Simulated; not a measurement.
**B2H5NSi: a spread of methods and bases**

How do the results and run time of B2H5NSi respond when the settings are drawn wide?

Computed with an electronic-structure code, Gaussian basis. Level: the settings change from run to run.

## 1. The molecule

The geometry comes from an earlier relaxation with PBE0-D4 in a triple-zeta def2 set; it is a stationary point, not always the lowest conformer.

SMILES `B1NB[SiH2]1`, 9 atoms, charge 0, spin multiplicity 1.

Atoms are counted from 1 here; the program's logs count them from 0.

Bond lengths: B1–N2 1.430 Å, B1–Si4 2.024 Å, B1–H5 1.195 Å, N2–B3 1.430 Å, N2–H6 1.013 Å, B3–Si4 2.024 Å, B3–H7 1.195 Å, Si4–H8 1.488 Å, Si4–H9 1.489 Å. Angles: N2–B1–Si4 92.2°, N2–B1–H5 123.6°, Si4–B1–H5 143.9°, B1–N2–B3 103.4°, B1–N2–H6 127.0°, B3–N2–H6 127.0°, N2–B3–Si4 92.2°, N2–B3–H7 123.6°, Si4–B3–H7 143.9°, B1–Si4–B3 67.4°, B1–Si4–H8 124.6°, B1–Si4–H9 112.5°, B3–Si4–H8 124.6°, B3–Si4–H9 112.5°, H8–Si4–H9 109.5°.

## 2. wB97M-V/cc-pVTZ

Options: multiplicity 3.

in.yaml

```yaml
crystal:
  periodic: [false, false, false]
  atoms:
    - {symbol: B, position_ang: [-0.801313, 0.675378, -0.524014]}
    - {symbol: N, position_ang: [0.522182, 1.076809, -0.162175]}
    - {symbol: B, position_ang: [1.170467, -0.158451, 0.150193]}
    - {symbol: Si, position_ang: [-0.597234, -1.108812, 0.408584]}
    - {symbol: H, position_ang: [-1.514664, 1.316248, -1.237668]}
    - {symbol: H, position_ang: [0.966480, 1.964377, -0.363860]}
    - {symbol: H, position_ang: [2.353142, -0.319374, 0.084841]}
    - {symbol: H, position_ang: [-0.946718, -2.422991, -0.194634]}
    - {symbol: H, position_ang: [-1.063841, -1.069584, 1.821733]}
basis:
  gaussian: {orbitals: cc-pVTZ}
magnetization: {spin_polarized: true, initial_magnetization: 2}
hamiltonian: {xc: {name: wB97M-V}}
```

Run with:

```console
> dft run in.yaml --threads 2 --pin off --events-out ev --progress --plain --max-ram 4352MiB
```

Standard output:

```text
Functional definition: wB97M-V
  name "wB97M-V"
  cite "Mardirossian & Head-Gordon, J. Chem. Phys. 144, 214110 (2016) doi:10.1063/1.4952647"
  cite "Becke, J. Chem. Phys. 107, 8554 (1997) doi:10.1063/1.475007"
  cite "Vydrov & Van Voorhis, J. Chem. Phys. 133, 244103 (2010) doi:10.1063/1.3521275"
  # Of w^i u^j: cxij and so on, Table III.
  parameter omega = 0.3/bohr
  parameter cx = 0.15
  parameter cx01 = 1.007
  parameter cx10 = 0.259
  parameter css00 = 0.443
  parameter css04 = -1.437
  parameter css10 = -4.535
  parameter css20 = -3.390
  parameter css43 = 4.278
  parameter cos00 = 1.000
  parameter cos10 = 1.358
  parameter cos20 = 2.924
  parameter cos21 = -8.812
  parameter cos60 = -1.390
  parameter cos61 = 9.142
  parameter b = 6.0
  parameter c = 0.01
  gx(w, u) = 1 - cx + cx01*u + cx10*w
  gss(w, u) = css00 + css04*u^4 + css10*w + css20*w^2 + css43*w^4*u^3
  gos(w, u) = cos00 + cos10*w + (cos20 + cos21*u)*w^2 + (cos60 + cos61*u)*w^6
  exchange = spin_sum(e_x_unif_sr(omega)*gx(b97_w, b97_u_x)) + cx*exact_x_sr(omega) + exact_x_lr(omega)
  correlation = spin_sum(e_c_pw_mod_same_spin*gss(b97_w, b97_u_same))
      + integral(e_c_pw_mod_opposite_spin*gos(b97_w_opposite, b97_u_opposite)) + vv10(b, c)
1183 factors; their error is unknown
262 factors; integrals over basis functions are off by at most 1.1e-5 eV
mean field evaluation 1: about -10790.9579 eV, gradient 3.7e1 eV
mean field evaluation 2: about -10790.5012 eV, gradient 3.9e1 eV
mean field evaluation 4: about -10796.5192 eV, gradient 8.0e-1 eV
mean field evaluation 8: about -10796.5348 eV, gradient 4.8e-2 eV
mean field evaluation 16: about -10796.5343 eV, gradient 5.6e-4 eV
mean field evaluation 32: about -10796.9782 eV, gradient 1.1e-1 eV
mean field -10796.97989111 eV, -396.7816925423 hartree, gradient 8.9e-6 eV, S^2 2.021254; 2 other end points of the search recorded, 0 dependent functions left out
reference -10796.97994107 eV, -396.7816943785 hartree; 19, 17 occupied and 175, 177 virtual orbitals, 1183 factors
Total energy: -10796.97994107 eV, -396.7816943785 hartree
```

Wall time 86 s (2 threads of Arm Neoverse V1, shared host); peak memory 0.94 GiB.

⟨S²⟩ 2.021.

## 3. revPBE/aug-cc-pVDZ

Options: finite nuclei, D3(BJ) with three-body dispersion.

Edit in.yaml of step 2 so:

```diff
@@ -13,4 +13,4 @@
 basis:
-  gaussian: {orbitals: cc-pVTZ}
-magnetization: {spin_polarized: true, initial_magnetization: 2}
-hamiltonian: {xc: {name: wB97M-V}}
+  gaussian: {orbitals: aug-cc-pVDZ, nuclear_model: gaussian}
+hamiltonian: {xc: {name: revPBE}, dispersion: d3bjatm}
+output: {forces: true}
```

Same command.

Standard output:

```text
Functional definition: revPBE
  name "revPBE"
  cite "Zhang & Yang, Phys. Rev. Lett. 80, 890 (1998) doi:10.1103/PhysRevLett.80.890"
  cite "Perdew, Burke & Ernzerhof, Phys. Rev. Lett. 77, 3865 (1996) doi:10.1103/PhysRevLett.77.3865"
  parameter kappa = 1.245
  parameter beta = 0.06672455060314922
  exchange = pbe_x(kappa = kappa, mu = beta*pi^2/3)
  correlation = pbe_c(beta = beta)
1273 factors; their error is unknown
mean field evaluation 1: about -10788.6648 eV, gradient 6.8e1 eV
mean field evaluation 2: about -10746.9949 eV, gradient 1.3e2 eV
mean field evaluation 4: about -10799.3288 eV, gradient 1.1e1 eV
mean field evaluation 8: about -10799.6684 eV, gradient 1.3e-1 eV
mean field evaluation 16: about -10799.6060 eV, gradient 2.1e-4 eV
mean field -10799.60604598 eV, -396.8782019537 hartree, gradient 5.0e-5 eV, S^2 0.000000; 0 other end points of the search recorded, 0 dependent functions left out
the calculation of the forces begins
reference -10799.60616871 eV, -396.8782064641 hartree; 18, 18 occupied and 123, 123 virtual orbitals, 1273 factors
Total energy: -10800.04678473 eV, -396.8943988043 hartree
Atom 0 at    -0.801313     0.675378    -0.524014 Å, force    -0.422232    -0.136471    -0.068049 eV/Å
Atom 1 at     0.522182     1.076809    -0.162175 Å, force     0.101335     0.347061     0.132868 eV/Å
Atom 2 at     1.170467    -0.158451     0.150193 Å, force     0.176326    -0.389590     0.136615 eV/Å
Atom 3 at    -0.597234    -1.108812     0.408584 Å, force    -0.046773    -0.133550    -0.028375 eV/Å
Atom 4 at    -1.514664     1.316248    -1.237668 Å, force    -0.202851     0.162946    -0.226468 eV/Å
Atom 5 at     0.966480     1.964377    -0.363860 Å, force     0.256510     0.521675    -0.105002 eV/Å
Atom 6 at     2.353142    -0.319374     0.084841 Å, force     0.336134    -0.064981    -0.042174 eV/Å
Atom 7 at    -0.946718    -2.422991    -0.194634 Å, force    -0.086746    -0.328252    -0.152270 eV/Å
Atom 8 at    -1.063841    -1.069584     1.821733 Å, force    -0.111702     0.021162     0.352856 eV/Å
Dipole moment:     0.169394     0.328004    -0.089749 e Å
```

Run time: 3.1 s. Hardware: 2 threads of Arm Neoverse V1, shared host.

Largest force 0.591 eV/Å, dipole 1.82 D.

## 4. RPBE/aug-cc-pVTZ

Set apart from the defaults: coordinates scaled by 1.25, D3(BJ) with three-body dispersion, high accuracy.

in.yaml

```yaml
crystal:
  periodic: [false, false, false]
  atoms:
    - {symbol: B, position_ang: [-1.001641, 0.844223, -0.655018]}
    - {symbol: N, position_ang: [0.652727, 1.346011, -0.202719]}
    - {symbol: B, position_ang: [1.463084, -0.198063, 0.187741]}
    - {symbol: Si, position_ang: [-0.746542, -1.386015, 0.510730]}
    - {symbol: H, position_ang: [-1.893330, 1.645310, -1.547085]}
    - {symbol: H, position_ang: [1.208100, 2.455472, -0.454825]}
    - {symbol: H, position_ang: [2.941427, -0.399218, 0.106051]}
    - {symbol: H, position_ang: [-1.183397, -3.028739, -0.243293]}
    - {symbol: H, position_ang: [-1.329801, -1.336980, 2.277166]}
basis:
  gaussian: {orbitals: aug-cc-pVTZ}
hamiltonian: {xc: {name: RPBE}, dispersion: d3bjatm}
accuracy: high
output: {forces: true}
```

Same command.

Standard output:

```text
Functional definition: RPBE
  name "RPBE"
  cite "Hammer, Hansen & Nørskov, Phys. Rev. B 59, 7413 (1999) doi:10.1103/PhysRevB.59.7413"
  cite "Perdew, Burke & Ernzerhof, Phys. Rev. Lett. 77, 3865 (1996) doi:10.1103/PhysRevLett.77.3865"
  parameter kappa = 0.804
  parameter beta = 0.06672455060314922
  exchange = rpbe_x(kappa = kappa, mu = beta*pi^2/3)
  correlation = pbe_c(beta = beta)
4756 factors; integrals over basis functions are off by at most 3.5e-9 eV
mean field evaluation 1: about -10785.2860 eV, gradient 6.7e1 eV
mean field evaluation 2: about -10678.0509 eV, gradient 1.6e2 eV
mean field evaluation 4: about -10792.3450 eV, gradient 2.5e1 eV
mean field evaluation 8: about -10795.4689 eV, gradient 5.7e-1 eV
mean field evaluation 16: about -10795.4662 eV, gradient 6.7e-4 eV
mean field -10795.46623669 eV, -396.7260667684 hartree, gradient 2.6e-8 eV, S^2 0.000000; 0 other end points of the search recorded, 0 dependent functions left out
the calculation of the forces begins
reference -10795.46624567 eV, -396.7260670987 hartree; 18, 18 occupied and 285, 285 virtual orbitals, 4756 factors
Total energy: -10796.81240577 eV, -396.7755375697 hartree
Atom 0 at    -1.001641     0.844223    -0.655018 Å, force     2.689785     0.845552     0.466269 eV/Å
Atom 1 at     0.652727     1.346011    -0.202719 Å, force    -0.377081    -1.601771    -0.878191 eV/Å
Atom 2 at     1.463084    -0.198063     0.187741 Å, force    -1.156112     2.471909    -0.848749 eV/Å
Atom 3 at    -0.746542    -1.386015     0.510730 Å, force     0.620087     1.409809    -0.069915 eV/Å
Atom 4 at    -1.893330     1.645310    -1.547085 Å, force     1.742411    -1.440534     1.732266 eV/Å
Atom 5 at     1.208100     2.455472    -0.454825 Å, force    -2.010098    -4.142765     0.755135 eV/Å
Atom 6 at     2.941427    -0.399218     0.106051 Å, force    -2.801538     0.481016     0.178564 eV/Å
Atom 7 at    -1.183397    -3.028739    -0.243293 Å, force     0.571376     2.098028     0.923707 eV/Å
Atom 8 at    -1.329801    -1.336980     2.277166 Å, force     0.721171    -0.121244    -2.259084 eV/Å
Dipole moment:     0.104395     0.168273    -0.097201 e Å
```

Wall time 54 s (2 threads of Arm Neoverse V1, shared host); peak memory 2.6 GiB.

Largest force 4.666 eV/Å, dipole 1.06 D.

## 5. PBEsol/cc-pVTZ-DK

This run has unrestricted orbitals, D3(BJ) with three-body dispersion, the search for lower states set to light.

in.yaml

```yaml
crystal:
  periodic: [false, false, false]
  atoms:
    - {symbol: B, position_ang: [-0.801313, 0.675378, -0.524014]}
    - {symbol: N, position_ang: [0.522182, 1.076809, -0.162175]}
    - {symbol: B, position_ang: [1.170467, -0.158451, 0.150193]}
    - {symbol: Si, position_ang: [-0.597234, -1.108812, 0.408584]}
    - {symbol: H, position_ang: [-1.514664, 1.316248, -1.237668]}
    - {symbol: H, position_ang: [0.966480, 1.964377, -0.363860]}
    - {symbol: H, position_ang: [2.353142, -0.319374, 0.084841]}
    - {symbol: H, position_ang: [-0.946718, -2.422991, -0.194634]}
    - {symbol: H, position_ang: [-1.063841, -1.069584, 1.821733]}
basis:
  gaussian: {orbitals: cc-pVTZ-DK}
magnetization: {spin_polarized: true, initial_magnetization: 0}
hamiltonian: {xc: {name: PBEsol}, dispersion: d3bjatm}
scf: {lower_state_search: light}
output: {forces: true}
```

The command is unchanged.

Standard output:

```text
Functional definition: PBEsol
  name "PBEsol"
  cite "Perdew et al., Phys. Rev. Lett. 100, 136406 (2008) doi:10.1103/PhysRevLett.100.136406"
  cite "Perdew, Burke & Ernzerhof, Phys. Rev. Lett. 77, 3865 (1996) doi:10.1103/PhysRevLett.77.3865"
  parent pbesol
  exchange = pbesol_x
  correlation = pbesol_c
1173 factors; their error is unknown
mean field evaluation 1: about -10775.8006 eV, gradient 4.5e1 eV
mean field evaluation 2: about -10745.8264 eV, gradient 8.5e1 eV
mean field evaluation 4: about -10784.4186 eV, gradient 6.5e0 eV
mean field evaluation 8: about -10784.6092 eV, gradient 2.4e-1 eV
mean field evaluation 16: about -10784.6094 eV, gradient 3.2e-5 eV
mean field -10784.60938340 eV, -396.3270847690 hartree, gradient 3.2e-5 eV, S^2 0.000000; 0 other end points of the search recorded, 0 dependent functions left out
the calculation of the forces begins
reference -10784.60942540 eV, -396.3270863126 hartree; 18, 18 occupied and 176, 176 virtual orbitals, 1173 factors
Total energy: -10784.67967711 eV, -396.3296680155 hartree
Relativity: scalar
Atom 0 at    -0.801313     0.675378    -0.524014 Å, force    -0.024505    -0.165460     0.082927 eV/Å
Atom 1 at     0.522182     1.076809    -0.162175 Å, force    -0.087081    -0.112311     0.115777 eV/Å
Atom 2 at     1.170467    -0.158451     0.150193 Å, force    -0.138447    -0.117276     0.043967 eV/Å
Atom 3 at    -0.597234    -1.108812     0.408584 Å, force     0.061182     0.070298    -0.091990 eV/Å
Atom 4 at    -1.514664     1.316248    -1.237668 Å, force    -0.122794     0.099536    -0.162589 eV/Å
Atom 5 at     0.966480     1.964377    -0.363860 Å, force     0.218410     0.457328    -0.073157 eV/Å
Atom 6 at     2.353142    -0.319374     0.084841 Å, force     0.217519    -0.044376    -0.046226 eV/Å
Atom 7 at    -0.946718    -2.422991    -0.194634 Å, force    -0.060292    -0.213193    -0.087337 eV/Å
Atom 8 at    -1.063841    -1.069584     1.821733 Å, force    -0.063991     0.025455     0.218628 eV/Å
Dipole moment:     0.175164     0.341624    -0.089778 e Å
```

It took 4.8 s on 2 threads of Arm Neoverse V1, shared host.

Largest force 0.512 eV/Å, dipole 1.89 D, ⟨S²⟩ 0.000.

## 6. B3LYP5/ANO-RCC-VTZP

Set apart from the defaults: high accuracy.

Edit in.yaml of step 5 so:

```diff
@@ -13,6 +13,5 @@
 basis:
-  gaussian: {orbitals: cc-pVTZ-DK}
-magnetization: {spin_polarized: true, initial_magnetization: 0}
-hamiltonian: {xc: {name: PBEsol}, dispersion: d3bjatm}
-scf: {lower_state_search: light}
+  gaussian: {orbitals: ANO-RCC-VTZP}
+hamiltonian: {xc: {name: B3LYP5}}
+accuracy: high
 output: {forces: true}
```

Same command.

Standard output:

```text
Functional definition: B3LYP5
  name "B3LYP5"
  cite "Stephens, Devlin, Chabalowski & Frisch, J. Phys. Chem. 98, 11623 (1994) doi:10.1021/j100096a001"
  cite "Becke, Phys. Rev. A 38, 3098 (1988) doi:10.1103/PhysRevA.38.3098"
  cite "Lee, Yang & Parr, Phys. Rev. B 37, 785 (1988) doi:10.1103/PhysRevB.37.785"
  cite "Vosko, Wilk & Nusair, Can. J. Phys. 58, 1200 (1980) doi:10.1139/p80-159"
  parameter a0 = 0.2
  parameter ax = 0.72
  parameter ac = 0.81
  exchange = (1 - a0 - ax)*slater_x + ax*b88_x + a0*exact_x
  correlation = (1 - ac)*vwn5_c + ac*lyp_c
3668 factors; integrals over basis functions are off by at most 3.5e-9 eV
mean field evaluation 1: about -10811.5705 eV, gradient 5.7e1 eV
mean field evaluation 2: about -10799.1279 eV, gradient 8.9e1 eV
mean field evaluation 4: about -10818.2203 eV, gradient 4.2e0 eV
mean field evaluation 8: about -10818.3713 eV, gradient 1.9e-1 eV
mean field evaluation 16: about -10818.3715 eV, gradient 1.7e-5 eV
mean field -10818.37146127 eV, -397.5678182462 hartree, gradient 6.8e-8 eV, S^2 0.000000; 0 other end points of the search recorded, 0 dependent functions left out
the calculation of the forces begins
reference -10818.37150967 eV, -397.5678200248 hartree; 18, 18 occupied and 176, 176 virtual orbitals, 3668 factors
Total energy: -10818.37150967 eV, -397.5678200248 hartree
Relativity: scalar
Atom 0 at    -0.801313     0.675378    -0.524014 Å, force    -0.203449     0.177848    -0.124854 eV/Å
Atom 1 at     0.522182     1.076809    -0.162175 Å, force     0.025050     0.026108    -0.040973 eV/Å
Atom 2 at     1.170467    -0.158451     0.150193 Å, force     0.292558    -0.031904     0.044745 eV/Å
Atom 3 at    -0.597234    -1.108812     0.408584 Å, force    -0.085560    -0.144996     0.070904 eV/Å
Atom 4 at    -1.514664     1.316248    -1.237668 Å, force     0.070540    -0.066112     0.074993 eV/Å
Atom 5 at     0.966480     1.964377    -0.363860 Å, force     0.001496     0.000581    -0.003657 eV/Å
Atom 6 at     2.353142    -0.319374     0.084841 Å, force    -0.121072     0.014917     0.009476 eV/Å
Atom 7 at    -0.946718    -2.422991    -0.194634 Å, force     0.010061     0.050782     0.033381 eV/Å
Atom 8 at    -1.063841    -1.069584     1.821733 Å, force     0.010376    -0.027224    -0.064015 eV/Å
Dipole moment:     0.164569     0.313738    -0.093279 e Å
```

Wall time 4.9 min (2 threads of Arm Neoverse V1, shared host); peak memory 1.3 GiB.

Largest force 0.298 eV/Å, dipole 1.76 D.

## 7. BLYP/6-31G

Set apart from the defaults: charge +1, multiplicity 2.

Edit in.yaml of step 6 so:

```diff
@@ -13,5 +13,6 @@
 basis:
-  gaussian: {orbitals: ANO-RCC-VTZP}
-hamiltonian: {xc: {name: B3LYP5}}
-accuracy: high
+  gaussian: {orbitals: 6-31G}
+total_charge: 1
+magnetization: {spin_polarized: true, initial_magnetization: 1}
+hamiltonian: {xc: {name: BLYP}}
 output: {forces: true}
```

The command is unchanged.

Standard output:

```text
Functional definition: BLYP
  name "BLYP"
  cite "Becke, Phys. Rev. A 38, 3098 (1988) doi:10.1103/PhysRevA.38.3098"
  cite "Lee, Yang & Parr, Phys. Rev. B 37, 785 (1988) doi:10.1103/PhysRevB.37.785"
  parameter beta = 0.0042
  parameter a = 0.04918
  parameter b = 0.132
  parameter c = 0.2533
  parameter d = 0.349
  exchange = b88_x(beta = beta)
  correlation = lyp_c(a = a, b = b, c = c, d = d)
684 factors; integrals over basis functions are off by at most 2.3e-4 eV
mean field evaluation 1: about -10775.5230 eV, gradient 5.7e1 eV
mean field evaluation 2: about -10714.8865 eV, gradient 1.0e2 eV
mean field evaluation 4: about -10789.0424 eV, gradient 6.4e0 eV
mean field evaluation 8: about -10789.3912 eV, gradient 1.2e-1 eV
mean field evaluation 16: about -10789.3913 eV, gradient 2.5e-5 eV
mean field evaluation 32: about -10788.0146 eV, gradient 1.4e-1 eV
mean field -10789.39132437 eV, -396.5028178584 hartree, gradient 2.5e-5 eV, S^2 0.751971; 4 other end points of the search recorded, 0 dependent functions left out
the calculation of the forces begins
reference -10789.39162988 eV, -396.5028290858 hartree; 18, 17 occupied and 32, 33 virtual orbitals, 684 factors
Total energy: -10789.39162988 eV, -396.5028290858 hartree
Atom 0 at    -0.801313     0.675378    -0.524014 Å, force     1.367326     1.656187    -0.449271 eV/Å
Atom 1 at     0.522182     1.076809    -0.162175 Å, force     0.331883     0.521751    -0.325345 eV/Å
Atom 2 at     1.170467    -0.158451     0.150193 Å, force     0.574981     1.991255    -0.720195 eV/Å
Atom 3 at    -0.597234    -1.108812     0.408584 Å, force    -1.810681    -3.451161     1.027264 eV/Å
Atom 4 at    -1.514664     1.316248    -1.237668 Å, force    -0.638875    -0.481904     0.104286 eV/Å
Atom 5 at     0.966480     1.964377    -0.363860 Å, force     0.252887     0.571864    -0.032336 eV/Å
Atom 6 at     2.353142    -0.319374     0.084841 Å, force    -0.022350    -0.742620     0.315092 eV/Å
Atom 7 at    -0.946718    -2.422991    -0.194634 Å, force    -0.003677    -0.148883    -0.173379 eV/Å
Atom 8 at    -1.063841    -1.069584     1.821733 Å, force    -0.051494     0.083512     0.253884 eV/Å
Dipole moment:     0.117232     0.190649    -0.107071 e Å
```

Run time: 3.6 s. Hardware: 2 threads of Arm Neoverse V1, shared host.

Largest force 4.030 eV/Å, ⟨S²⟩ 0.752.

## 8. rPW86-PBE/def2-mTZVPP

This run has charge -1, multiplicity 2, rVV10 dispersion, relativity set to none.

Edit in.yaml of step 7 so:

```diff
@@ -13,6 +13,6 @@
 basis:
-  gaussian: {orbitals: 6-31G}
-total_charge: 1
+  gaussian: {orbitals: def2-mTZVPP}
+total_charge: -1
 magnetization: {spin_polarized: true, initial_magnetization: 1}
-hamiltonian: {xc: {name: BLYP}}
+hamiltonian: {xc: {name: rPW86-PBE}, dispersion: rvv10, pseudopotentials: {relativity: none}}
 output: {forces: true}
```

Launched as before.

Standard output:

```text
Functional definition: rPW86-PBE+rVV10
  name "rPW86-PBE+rVV10"
  cite "Murray, Lee & Langreth, J. Chem. Theory Comput. 5, 2754 (2009) doi:10.1021/ct900365q"
  cite "Perdew, Burke & Ernzerhof, Phys. Rev. Lett. 77, 3865 (1996) doi:10.1103/PhysRevLett.77.3865"
  cite "Vydrov & Van Voorhis, J. Chem. Phys. 133, 244103 (2010) doi:10.1063/1.3521275"
  cite "Sabatini, Gorni & de Gironcoli, Phys. Rev. B 87, 041108(R) (2013) doi:10.1103/PhysRevB.87.041108"
  parent "pbe"
  exchange = rpw86_x
  correlation = pbe_c + rvv10(6.3, 0.0093)
1036 factors; their error is unknown
mean field evaluation 1: about -10808.8603 eV, gradient 3.0e1 eV
mean field evaluation 2: about -10792.1251 eV, gradient 6.3e1 eV
mean field evaluation 4: about -10813.7622 eV, gradient 5.5e0 eV
mean field evaluation 8: about -10813.9101 eV, gradient 8.7e-2 eV
mean field evaluation 16: about -10813.8912 eV, gradient 4.6e-4 eV
mean field evaluation 32: about -10812.5043 eV, gradient 1.8e0 eV
mean field evaluation 64: about -10813.2924 eV, gradient 1.9e0 eV
mean field -10813.89123974 eV, -397.4031731415 hartree, gradient 1.9e-5 eV, S^2 0.759575; 6 other end points of the search recorded, 0 dependent functions left out
the calculation of the forces begins
reference -10813.89136430 eV, -397.4031777192 hartree; 19, 18 occupied and 95, 96 virtual orbitals, 1036 factors
Total energy: -10813.89136430 eV, -397.4031777192 hartree
Atom 0 at    -0.801313     0.675378    -0.524014 Å, force    -1.576096     0.607734    -0.076109 eV/Å
Atom 1 at     0.522182     1.076809    -0.162175 Å, force     0.069185    -0.354313    -0.640538 eV/Å
Atom 2 at     1.170467    -0.158451     0.150193 Å, force     1.293484    -0.605757     0.905080 eV/Å
Atom 3 at    -0.597234    -1.108812     0.408584 Å, force     0.345735     0.402372    -0.513498 eV/Å
Atom 4 at    -1.514664     1.316248    -1.237668 Å, force    -0.326855     0.237528    -0.035530 eV/Å
Atom 5 at     0.966480     1.964377    -0.363860 Å, force     0.142392     0.275136    -0.076162 eV/Å
Atom 6 at     2.353142    -0.319374     0.084841 Å, force     0.351443    -0.049311     0.196399 eV/Å
Atom 7 at    -0.946718    -2.422991    -0.194634 Å, force    -0.144736    -0.341162     0.001361 eV/Å
Atom 8 at    -1.063841    -1.069584     1.821733 Å, force    -0.154551    -0.172227     0.238997 eV/Å
Dipole moment:     0.054542     0.097443    -0.039000 e Å
```

Wall time 30 s (2 threads of Arm Neoverse V1, shared host).

Largest force 1.691 eV/Å, ⟨S²⟩ 0.760.

(Part 1 of 2 ends here.)
